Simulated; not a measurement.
**S on a Ti(111) slab cut from the Fm-3m phase: an adsorbate moved over the surface**

How does the energy of S on a Ti(111) slab cut from the Fm-3m phase (3 atoms of substrate and one adsorbate in a 1 × 1 cell) change over two coordinates at once? A grid of runs gives the map.

Computed with an electronic-structure code (DFT PBE, scalar-relativistic, plane waves, PAW, unless a step's input says otherwise).

6 further runs of the same task are left out: 1 for a known fault of the program, 5 set aside as unsound or not needed.

## 1. The system as given

Symmetry: Fm-3m, No. 225, cubic system. The conventional cell has a = 4.112 Å, b = 4.112 Å, c = 4.112 Å, α = 90.00°, β = 90.00°, γ = 90.00°. Ti (site symmetry m-3m) has 12 Ti at 2.91 Å as nearest neighbours.

Structure file:

```xyz
1
Lattice="0.0000 2.0559 2.0559 2.0559 0.0000 2.0559 2.0559 2.0559 0.0000" Properties=species:S:1:pos:R:3 pbc="T T T"
Ti    0.0000    0.0000    0.0000
```

It is the result of an earlier relaxation at this level (volume 17.38 Å³/atom; gap on the mesh: none (metal)).

## 2. Setting up the map

Atoms count from 1 in the order of the input.

S is moved over the surface cell; relaxed at each place: the height of the adsorbate's atoms; substrate rigid; the origin of the map has the adsorbate above Ti3.

- position of S4 along the first surface vector, from above Ti3: 6 values from 0.000 to 0.833, periodic
- position of S4 along the second surface vector, from above Ti3: 6 values from 0.000 to 0.833, periodic

Relaxed at each point: the height of the adsorbate's atoms; substrate rigid. Points are written as (first, second).

The two vectors of the plane (Å): (2.908, 0.000, 0.000); (-1.454, 2.518, 0.000).

Of the runs on the grid, 8 are shown in the steps below; the others differ only in the two coordinates.

## 3. Grid point (0/6, 0/6) of the map's two axes

input.yaml

```yaml
crystal:
  lattice:
    - [2.9075446938, 0.0, 0.0]
    - [-1.4537723469, 2.5180075675, 0.0]
    - [0.0, 0.0, 19.9935259089]
  atoms:
    - { symbol: Ti, position: [0.6666666667, 0.3333333333, 0.2000647619] }
    - { symbol: Ti, position: [0.3333333333, 0.6666666667, 0.3124429307] }
    - { symbol: Ti, position: [0.0, 0.0, 0.4248138096] }
    - { symbol: S, position: [0.0, 0.0, 0.5578568763] }
basis:
  ecutwfc: 420
kpoints:
  mp_grid: { grid: [9, 9, 1] }
hamiltonian:
  xc: pbe
  pseudopotentials: { kind: paw, paw: { folder: soft_1 } }
scf:
  occupations: { method: gaussian, width: 0.1 }
output:
  forces: true
  eigenvalues: true
relax:
  adjacent_minimum: "off"
  f_tol: 0.025
  max_steps: 16
  constraints: [{ sites: [0, 1, 2] }, { sites: [3], fix: xy }]
efield:
  axis: 3
  dipole_correction: true
  ramp_width: 0.04
```

Started as:

```
> dft run input.yaml --threads 1 --pin off --max-ram 3072MiB --backend cpu --events-out ev --progress --plain --runs-dir out
```

The log of the run (excerpt; [...] marks lines left out):

```text
Warning: RAYON_NUM_THREADS=1 ignored (pool sized by the plan → 1); use --threads N
[...]
Pseudopotentials: kind: paw
Pseudopotential: Ti, paw, valence charge 12, recommended cutoff 420 eV (normal), <dir>
Pseudopotential: S, paw, valence charge 6, recommended cutoff 420 eV (normal), <dir>
Functional definition: PBE
[...]
Crystal: 4 atoms, lattice volume = 146.377 Å³
Basis set: ecut = 420 eV, 2839 PW (Γ), exchange–correlation on 40×40×270 points (8 copies of the dense FFT grid, shifted against one another)
Bands: 26, of which v1, the nominal top of the filled ones, is band 21 counted from 1 (20 counted from 0)
Symmetry: 6 space group operations
Space group: P3m1 (ITA 156), of the structure as read, at distance tolerance 5.3e-5 Å
k-points: 12 of 81 (time reversal used)
[...]
SCF iter   1: F=—  HF=-8402.964316 eV  |F-HF|=—  |Δ(HF+E_count)|=         —  Δρ=6.15e-2  dr2=7.55e1  ethr=3.10e-3  p=0.000 e·Å  D=1.77e-6 V/Å  ΔV_dip=-0.00 eV  dr2_dipole=6.92e0  V_vac-E_F(+/−)=7.81/7.81 eV  ⟨swp⟩=7.8  Hψ=1575  notcnv=0
[...]
WARN: efield: at this solve's end the planar-averaged density reaches 1.94e-5 e/Å³ inside the ramp window [0.8089, 0.9490] (bound 1e-5 e/Å³); the window's nearer edge stands 5.02 Å from this solve's nearest atom along the axis. Its work functions, free energy, forces, stress, dipole, [...]
relax step   1: F+E_penalty+E_count = -8399.34810392 eV  Δ(F+E_penalty+E_count) = +0.000e0 eV  max|allowed force component| = 1.477e0 eV/Å  Δτ_max = 0.0000 Å  (10 SCF iters, dr2 threshold 1.56e-5 eV, accepted)
[...]
relax step   4: F+E_penalty+E_count = -8399.72815393 eV  Δ(F+E_penalty+E_count) = -5.755e-4 eV  max|allowed force component| = 4.109e-2 eV/Å  Δτ_max = 0.0171 Å  (7 SCF iters, dr2 threshold 7.04e-7 eV, accepted)
[...]
relax step   5: F+E_penalty+E_count = -8399.72825032 eV  Δ(F+E_penalty+E_count) = -9.639e-5 eV  max|allowed force component| = 4.821e-4 eV/Å  Δτ_max = 0.0047 Å  (6 SCF iters, accepted)
SCF converged after 6 iterations
Free energy (F): -8399.728250 eV
[...]
E sigma→0 (E₀):  -8399.714630 eV
Entropy (-TS):   -0.027241 eV (-6.810 meV/atom)
Fermi energy:    3.065323 eV
Dipole field:    D = -0.051878 V/Å  (p = -0.041966 e·Å, saw-weighted, corrected)
Work function:   Φ+ = 5.5232 eV   Φ− = 4.4859 eV
Levels:          The Fermi level and band energies are counted from a zero that moves with the ramp; work functions are not
[...]
--- Forces (eV/Å), atoms counted from 1 ---
  atom   1  Ti     0.00000000    -0.00000000     0.10599392
  atom   2  Ti    -0.00000000    -0.00000000    -0.62600040
  atom   3  Ti    -0.00000000     0.00000000     0.51949765
  atom   4  S      0.00000000     0.00000000     0.00048207
[...]
--- Band table (eV; the first three rows and the last of 12) ---
  k-point 0: bands = ["-53.7427", "-53.6853", "-53.4306", "-30.2308", "-30.0236", "-29.7119", "-29.7119", "-29.6878", "-29.6878", "-29.5532", "-29.4183", "-29.4183", "-11.1998", "-2.6695", "-1.6211", "-0.4176", "0.2753", "2.9369", "3.7271", "3.7349", "3.7349", "3.8746", "3.8746", [...]
--- Relaxed structure (5 steps of the walk, 5 accepted, 0 SCFs on fresh bases) ---
  F+E_penalty+E_count = -8399.72825032 eV   max|allowed force component| = 4.821e-4 eV/Å
  atoms:
    - { symbol: Ti, position: [0.6666666666666666, 0.33333333333333326, 0.2000647619] }
    - { symbol: Ti, position: [0.3333333333333333, 0.6666666666666667, 0.31244293069999995] }
    - { symbol: Ti, position: [0.0, 0.0, 0.4248138096] }
    - { symbol: S, position: [0.0, 0.0, 0.5377304980306342] }
```

Run time: 21 s. Hardware: 1 thread of Arm Neoverse V2, shared host; peak memory 0.35 GiB.

The steps of the relaxation:

```csv
step,E - E(step 1) (eV/cell),largest force component (eV/Å)
1,0.0000,1.4773
2,-0.2507,1.0639
3,-0.3795,0.1061
4,-0.3800,0.0411
5,-0.3801,0.0005
```

Step 1 is the start.

A dipole layer in the vacuum cancels the field that periodic copies would set up if the slab's two faces differ.

Atoms 1, 2, 3 (counted from 1; the input counts from 0) are held at their places.

From the log: work function 5.52 eV (top face), 4.49 eV (bottom face); dipole along +c -0.042 e·Å per cell.

## 4. Point (2/6, 4/6) of the map's two axes

Changes to input.yaml since step 3:

```diff
@@ -9,3 +9,3 @@
     - { symbol: Ti, position: [0.0, 0.0, 0.4248138096] }
-    - { symbol: S, position: [0.0, 0.0, 0.5578568763] }
+    - { symbol: S, position: [0.3333333333, 0.6666666667, 0.5028390667] }
 basis:
```

Started as:

```
> dft run input.yaml --threads 1 --pin off --max-ram 3072MiB --backend cpu --events-out ev --progress --plain --runs-dir out
```

The log of the run (excerpt; [...] marks lines left out):

```text
[...]
relax step   6: F+E_penalty+E_count = -8401.00506467 eV  Δ(F+E_penalty+E_count) = -1.732e-4 eV  max|allowed force component| = 1.687e-3 eV/Å  Δτ_max = 0.0069 Å  (6 SCF iters, accepted)
SCF converged after 6 iterations
Free energy (F): -8401.005065 eV
[...]
E sigma→0 (E₀):  -8400.988759 eV
Entropy (-TS):   -0.032611 eV (-8.153 meV/atom)
Fermi energy:    2.814020 eV
Dipole field:    D = -0.063561 V/Å  (p = -0.051416 e·Å, saw-weighted, corrected)
Work function:   Φ+ = 5.8499 eV   Φ− = 4.5791 eV
Levels:          The Fermi level and band energies are counted from a zero that moves with the ramp; work functions are not
[...]
--- Forces (eV/Å), atoms counted from 1 ---
  atom   1  Ti     0.00000000    -0.00000000    -0.05648341
  atom   2  Ti    -0.00000000    -0.00000000    -0.43000938
  atom   3  Ti     0.00000000     0.00000000     0.48480574
  atom   4  S      0.00000000     0.00000000     0.00168686
[...]
--- Band table (eV; the first three rows and the last of 12) ---
  k-point 0: bands = ["-53.9607", "-53.5823", "-53.4878", "-30.3651", "-29.9664", "-29.9419", "-29.9419", "-29.5865", "-29.5865", "-29.5629", "-29.5131", "-29.5131", "-11.4175", "-2.8145", "-1.9205", "-0.4371", "1.7081", "2.7751", "3.0568", "3.0568", "3.5323", "3.6472", "3.6472", [...]
--- Relaxed structure (6 steps of the walk, 5 accepted, 0 SCFs on fresh bases) ---
  F+E_penalty+E_count = -8401.00506467 eV   max|allowed force component| = 1.687e-3 eV/Å
  atoms:
    - { symbol: Ti, position: [0.6666666666666666, 0.33333333333333326, 0.2000647619] }
    - { symbol: Ti, position: [0.33333333333333326, 0.6666666666666665, 0.31244293069999995] }
    - { symbol: Ti, position: [-1.850371707600888e-17, -3.238150488543892e-17, 0.4248138096] }
    - { symbol: S, position: [0.33333333333333326, 0.6666666666666665, 0.512716120790253] }
```

Run time: 27 s. Hardware: 1 thread of Arm Neoverse V2, shared host; peak memory 0.34 GiB.

Over 6 steps the energy fell by 0.105 eV, and no atom moved more than 0.20 Å.

Read from this run: work function 5.85 eV (top face), 4.58 eV (bottom face); dipole along +c -0.051 e·Å per cell.

## 5. Grid point (4/6, 2/6) of the map's two axes

Changes to input.yaml since step 4:

```diff
@@ -9,3 +9,3 @@
     - { symbol: Ti, position: [0.0, 0.0, 0.4248138096] }
-    - { symbol: S, position: [0.3333333333, 0.6666666667, 0.5028390667] }
+    - { symbol: S, position: [0.6666666667, 0.3333333333, 0.5028390667] }
 basis:
```

Started as:

```
> dft run input.yaml --threads 1 --pin off --max-ram 3072MiB --backend cpu --events-out ev --progress --plain --runs-dir out
```

The log of the run (excerpt; [...] marks lines left out):

```text
[...]
relax step   5: F+E_penalty+E_count = -8401.08244735 eV  Δ(F+E_penalty+E_count) = -5.648e-4 eV  max|allowed force component| = 1.143e-3 eV/Å  Δτ_max = 0.0130 Å  (7 SCF iters, accepted)
SCF converged after 7 iterations
Free energy (F): -8401.082447 eV
[...]
E sigma→0 (E₀):  -8401.067369 eV
Entropy (-TS):   -0.030156 eV (-7.539 meV/atom)
Fermi energy:    2.794304 eV
Dipole field:    D = -0.065391 V/Å  (p = -0.052897 e·Å, saw-weighted, corrected)
Work function:   Φ+ = 5.8596 eV   Φ− = 4.5521 eV
Levels:          The Fermi level and band energies are counted from a zero that moves with the ramp; work functions are not
[...]
--- Forces (eV/Å), atoms counted from 1 ---
  atom   1  Ti     0.00000000    -0.00000000    -0.07109959
  atom   2  Ti    -0.00000000    -0.00000000    -0.30347710
  atom   3  Ti     0.00000000     0.00000000     0.37570300
  atom   4  S      0.00000000     0.00000000    -0.00114328
[...]
--- Band table (eV; the first three rows and the last of 12) ---
  k-point 0: bands = ["-53.9620", "-53.5608", "-53.4340", "-30.3661", "-29.9496", "-29.9415", "-29.9415", "-29.5508", "-29.5508", "-29.5446", "-29.4531", "-29.4531", "-11.3962", "-2.7812", "-1.8910", "-0.4339", "1.7807", "2.7647", "3.0661", "3.0661", "3.5371", "3.6344", "3.6344", [...]
--- Relaxed structure (5 steps of the walk, 5 accepted, 0 SCFs on fresh bases) ---
  F+E_penalty+E_count = -8401.08244735 eV   max|allowed force component| = 1.143e-3 eV/Å
  atoms:
    - { symbol: Ti, position: [0.6666666666666665, 0.33333333333333326, 0.2000647619] }
    - { symbol: Ti, position: [0.3333333333333333, 0.6666666666666667, 0.31244293069999995] }
    - { symbol: Ti, position: [-3.238150488543892e-17, -1.850371707600888e-17, 0.4248138096] }
    - { symbol: S, position: [0.6666666666666665, 0.33333333333333326, 0.5120489239399697] }
```

Wall time 24 s (1 thread of Arm Neoverse V2, shared host); peak memory 0.34 GiB.

Over 5 steps the energy fell by 0.085 eV, and no atom moved more than 0.18 Å.

From the log: work function 5.86 eV (top face), 4.55 eV (bottom face); dipole along +c -0.053 e·Å per cell.

## 6. Point (0/6, 1/6) of the map's two axes

Changes to input.yaml since step 5:

```diff
@@ -9,3 +9,3 @@
     - { symbol: Ti, position: [0.0, 0.0, 0.4248138096] }
-    - { symbol: S, position: [0.6666666667, 0.3333333333, 0.5028390667] }
+    - { symbol: S, position: [0.0, 0.1666666667, 0.5357298504] }
 basis:
```

Started as:

```
> dft run input.yaml --threads 1 --pin off --max-ram 3072MiB --backend cpu --events-out ev --progress --plain --runs-dir out
```

The log of the run (excerpt; [...] marks lines left out):

```text
[...]
relax step   4: F+E_penalty+E_count = -8399.95715741 eV  Δ(F+E_penalty+E_count) = -7.281e-8 eV  max|allowed force component| = 1.074e-2 eV/Å  Δτ_max = 0.0000 Å  (2 SCF iters, accepted)
SCF converged after 2 iterations
Free energy (F): -8399.957157 eV
[...]
E sigma→0 (E₀):  -8399.942752 eV
Entropy (-TS):   -0.028811 eV (-7.203 meV/atom)
Fermi energy:    3.083607 eV
Dipole field:    D = -0.045967 V/Å  (p = -0.037184 e·Å, saw-weighted, corrected)
Work function:   Φ+ = 5.4077 eV   Φ− = 4.4886 eV
Levels:          The Fermi level and band energies are counted from a zero that moves with the ramp; work functions are not
[...]
--- Forces (eV/Å), atoms counted from 1 ---
  atom   1  Ti    -0.00288955     0.01014834     0.08183378
  atom   2  Ti     0.05572793    -0.01919070    -0.67801472
  atom   3  Ti     0.40424738    -0.76014497     0.58548862
  atom   4  S     -0.45708252     0.76918122     0.01074002
[...]
--- Band table (eV; the first three rows and the last of 41) ---
  k-point 0: bands = ["-53.7156", "-53.6223", "-53.3822", "-30.1883", "-29.9814", "-29.6873", "-29.6850", "-29.6293", "-29.6127", "-29.5017", "-29.3782", "-29.3661", "-11.2890", "-2.6338", "-1.6370", "-0.3407", "0.3920", "2.9561", "3.6130", "3.7423", "3.7819", "3.8915", "3.9165", [...]
--- Relaxed structure (4 steps of the walk, 4 accepted, 0 SCFs on fresh bases) ---
  F+E_penalty+E_count = -8399.95715741 eV   max|allowed force component| = 1.074e-2 eV/Å
  atoms:
    - { symbol: Ti, position: [0.6666666667000001, 0.3333333333, 0.20006476190000003] }
    - { symbol: Ti, position: [0.3333333333, 0.6666666667, 0.3124429307] }
    - { symbol: Ti, position: [0.0, 0.0, 0.42481380960000004] }
    - { symbol: S, position: [-1.3877787807814457e-17, 0.1666666667, 0.533790097956411] }
```

It took 50 s on 1 thread of Arm Neoverse V2, shared host; peak memory 0.42 GiB.

Over 4 steps the energy fell by 0.006 eV, and no atom moved more than 0.04 Å.

This gives work function 5.41 eV (top face), 4.49 eV (bottom face); dipole along +c -0.037 e·Å per cell.

## 7. Variant: pseudopotentials.kind nc, pseudopotentials.accuracy standard, ecutwfc left out, folder left out

Changes to input.yaml since step 6:

```diff
@@ -10,4 +10,2 @@
     - { symbol: S, position: [0.0, 0.1666666667, 0.5357298504] }
-basis:
-  ecutwfc: 420
 kpoints:
@@ -16,3 +14,3 @@
   xc: pbe
-  pseudopotentials: { kind: paw, paw: { folder: soft_1 } }
+  pseudopotentials: { kind: nc, accuracy: standard }
 scf:
```

Started as:

```
> dft run input.yaml --threads 1 --pin off --max-ram 3072MiB --backend cpu --events-out ev --progress --plain --runs-dir out
```

The log of the run (excerpt; [...] marks lines left out):

```text
Warning: RAYON_NUM_THREADS=1 ignored (pool sized by the plan → 1); use --threads N
[...]
Pseudopotentials: kind: nc
Pseudopotential: Ti, nc, valence charge 12, recommended cutoff 1142.878222 eV (normal), Ti.nc.paw (PseudoDojo's, or run here from an input of PseudoDojo's; its table is named by hamiltonian.pseudopotentials.accuracy)
Pseudopotential: S, nc, valence charge 6, recommended cutoff 770 eV (normal), S.nc.paw (PseudoDojo's, or run here from an input of PseudoDojo's; its table is named by hamiltonian.pseudopotentials.accuracy)
[... 1 set-up line as earlier in the session ...]
[...]
Crystal: 4 atoms, lattice volume = 146.377 Å³
Basis set: ecut = 1142.878222 eV, 12687 PW (Γ), exchange–correlation on 72×72×450 points (8 copies of the dense FFT grid, shifted against one another)
Bands: 26, of which v1, the nominal top of the filled ones, is band 21 counted from 1 (20 counted from 0)
Symmetry: 1 space group operations
Space group: P1 (ITA 1), of the structure as read, at distance tolerance 5.3e-5 Å
k-points: 41 of 81 (time reversal used)
[...]
WARN: efield: at this solve's end the planar-averaged density reaches 1.32e-5 e/Å³ inside the ramp window [0.7979, 0.9379] (bound 1e-5 e/Å³); the window's nearer edge stands 5.24 Å from this solve's nearest atom along the axis. Its work functions, free energy, forces, stress, dipole, [...]
Dipole field:    D = -0.045786 V/Å  (p = -0.037038 e·Å, saw-weighted, corrected)
Work function:   Φ+ = 5.4078 eV   Φ− = 4.4923 eV
Levels:          The Fermi level and band energies are counted from a zero that moves with the ramp; work functions are not
Vacuum region:   at the solve's end the planar-averaged density reaches 1.32e-5 e/Å³ inside the ramp window [0.7979, 0.9379] (bound 1e-5 e/Å³)
[...]
--- Forces (eV/Å), atoms counted from 1 ---
  atom   1  Ti    -0.00292460     0.01014212     0.07667681
  atom   2  Ti     0.05559619    -0.01888564    -0.67796117
  atom   3  Ti     0.40553759    -0.76208408     0.59153543
  atom   4  S     -0.45821072     0.77082681     0.00970862
[...]
--- Band table (eV; the first three rows and the last of 41) ---
[... band rows left out ...]
[...]
--- Relaxed structure (4 steps of the walk, 4 accepted, 0 SCFs on fresh bases) ---
  F+E_penalty+E_count = -5143.73272960 eV   max|allowed force component| = 9.709e-3 eV/Å
  atoms:
    - { symbol: Ti, position: [0.6666666667000001, 0.3333333333, 0.20006476190000003] }
    - { symbol: Ti, position: [0.3333333333, 0.6666666667, 0.3124429307] }
    - { symbol: Ti, position: [0.0, 0.0, 0.42481380960000004] }
    - { symbol: S, position: [-1.3877787807814457e-17, 0.1666666667, 0.5338176234504478] }
```

Run time: 2.9 min. Hardware: 1 thread of Arm Neoverse V2, shared host; peak memory 0.82 GiB.

| run | ending | energy change | gap (eV) | force (eV/Å) | cycles | time |
| --- | --- | --- | --- | --- | --- | --- |
| step 6 | converged | - | 0.00 | 1.04 | - | 50 s |
| variant | converged | not comparable | 0.00 | 1.05 | - | 2.9 min |

A change of potentials puts the total energy on another scale. Cost: 2.9 min against 50 s.

## 8. The run at (0/6, 3/6) of the map's two axes

Changes to input.yaml since step 6:

```diff
@@ -9,3 +9,3 @@
     - { symbol: Ti, position: [0.0, 0.0, 0.4248138096] }
-    - { symbol: S, position: [0.0, 0.1666666667, 0.5357298504] }
+    - { symbol: S, position: [0.0, 0.5, 0.5108416572] }
 basis:
```

Started as:

```
> dft run input.yaml --threads 1 --pin off --max-ram 3072MiB --backend cpu --events-out ev --progress --plain --runs-dir out
```

The log of the run (excerpt; [...] marks lines left out):

```text
[...]
relax step   4: F+E_penalty+E_count = -8400.85030209 eV  Δ(F+E_penalty+E_count) = -2.306e-4 eV  max|allowed force component| = 2.060e-3 eV/Å  Δτ_max = 0.0075 Å  (6 SCF iters, accepted)
SCF converged after 6 iterations
Free energy (F): -8400.850302 eV
[...]
E sigma→0 (E₀):  -8400.835293 eV
Entropy (-TS):   -0.030019 eV (-7.505 meV/atom)
Fermi energy:    3.013247 eV
Dipole field:    D = -0.040532 V/Å  (p = -0.032788 e·Å, saw-weighted, corrected)
Work function:   Φ+ = 5.3775 eV   Φ− = 4.5670 eV
Levels:          The Fermi level and band energies are counted from a zero that moves with the ramp; work functions are not
[...]
--- Forces (eV/Å), atoms counted from 1 ---
  atom   1  Ti     0.03474686     0.02006111     0.01521519
  atom   2  Ti    -0.14071444    -0.08124152    -0.56960333
  atom   3  Ti     0.17682621     0.10209066     0.55233321
  atom   4  S     -0.07086002    -0.04091105     0.00206050
[...]
--- Band table (eV; the first three rows and the last of 25) ---
  k-point 0: bands = ["-53.7549", "-53.5167", "-53.3662", "-30.1821", "-29.8848", "-29.7416", "-29.7220", "-29.6054", "-29.4988", "-29.4558", "-29.3695", "-29.3596", "-11.5636", "-2.7394", "-1.8344", "-0.2822", "1.4016", "2.9478", "3.0869", "3.6256", "3.7405", "3.7576", "3.9426", [...]
--- Relaxed structure (4 steps of the walk, 4 accepted, 0 SCFs on fresh bases) ---
  F+E_penalty+E_count = -8400.85030209 eV   max|allowed force component| = 2.060e-3 eV/Å
  atoms:
    - { symbol: Ti, position: [0.6666666666999999, 0.33333333335, 0.2000647619] }
    - { symbol: Ti, position: [0.33333333330000003, 0.66666666665, 0.31244293069999995] }
    - { symbol: Ti, position: [0.0, 0.0, 0.4248138096] }
    - { symbol: S, position: [0.0, 0.5, 0.5144582839864208] }
```

Run time: 35 s. Hardware: 1 thread of Arm Neoverse V2, shared host; peak memory 0.38 GiB.

Over 4 steps the energy fell by 0.023 eV, and no atom moved more than 0.07 Å.

From the log: work function 5.38 eV (top face), 4.57 eV (bottom face); dipole along +c -0.033 e·Å per cell.

(Continued in part 2 of 2.)
